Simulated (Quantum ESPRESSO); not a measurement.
**InAg under changes of volume**

One of the cells (20.797 Å³/atom); the others are scaled copies at fixed shape and fractional positions:

```xyz
2
Lattice="3.4648 0.0000 0.0000 0.0000 3.4648 0.0000 0.0000 0.0000 3.4648" Properties=species:S:1:pos:R:3 pbc="T T T"
In    1.7324    1.7324    1.7324
Ag    0.0000    0.0000    0.0000
```

The cell comes from a database or a generator and needn't be the stable form of this composition.

```yaml
Program: Quantum ESPRESSO 7.5
Functional: LDA
Potentials_or_basis: GBRV 1.5 LDA
Cutoff: 762 eV
Density_cutoff: 6095 eV
k_mesh: 8 × 8 × 8
Occupations: fermi-dirac, width 0.05 eV
Spin: no spin polarisation
```

| volume (Å³/atom) | energy over the lowest point (meV/atom) | pressure (GPa) |
| --- | --- | --- |
| 19.549 | 0.00 | -1.9 |
| 19.965 | 5.87 | -3.4 |
| 20.381 | 15.49 | -4.7 |
| 20.797 | 28.17 | -5.8 |
| 21.213 | 43.56 | -6.7 |
| 21.629 | ? | ? |
| 22.045 | 80.73 | -8.2 |

Task: What does the run at 21.629 Å³/atom give?

Result: Energy over the lowest point 61.21 meV/atom; pressure -7.5 GPa.

Worked out: A Birch-Murnaghan fit of order 3 (a polynomial in V^(-2/3)) to the other rows has its minimum at 19.20 Å³/atom, just outside them, with B0 = V·E''(V) = 87 GPa and B' = 6.1. It gives 61.20 meV/atom at 21.629 Å³/atom, against the run's 61.21, and -dE/dV = -7.2 GPa, against -7.5.

Energies are extrapolated to zero smearing.

Run times: 7 timed runs behind this (LDA single point; inputs of 2 atoms) took 11 to 12 s of wall time each (median 12 s), on 2 MPI ranks of Intel Xeon 6975P-C (Granite Rapids). Launch command: `OMP_NUM_THREADS=1 mpirun -n 2 pw.x -nk 2 -in pw.in > pw.out`. The hosts were shared with other jobs.
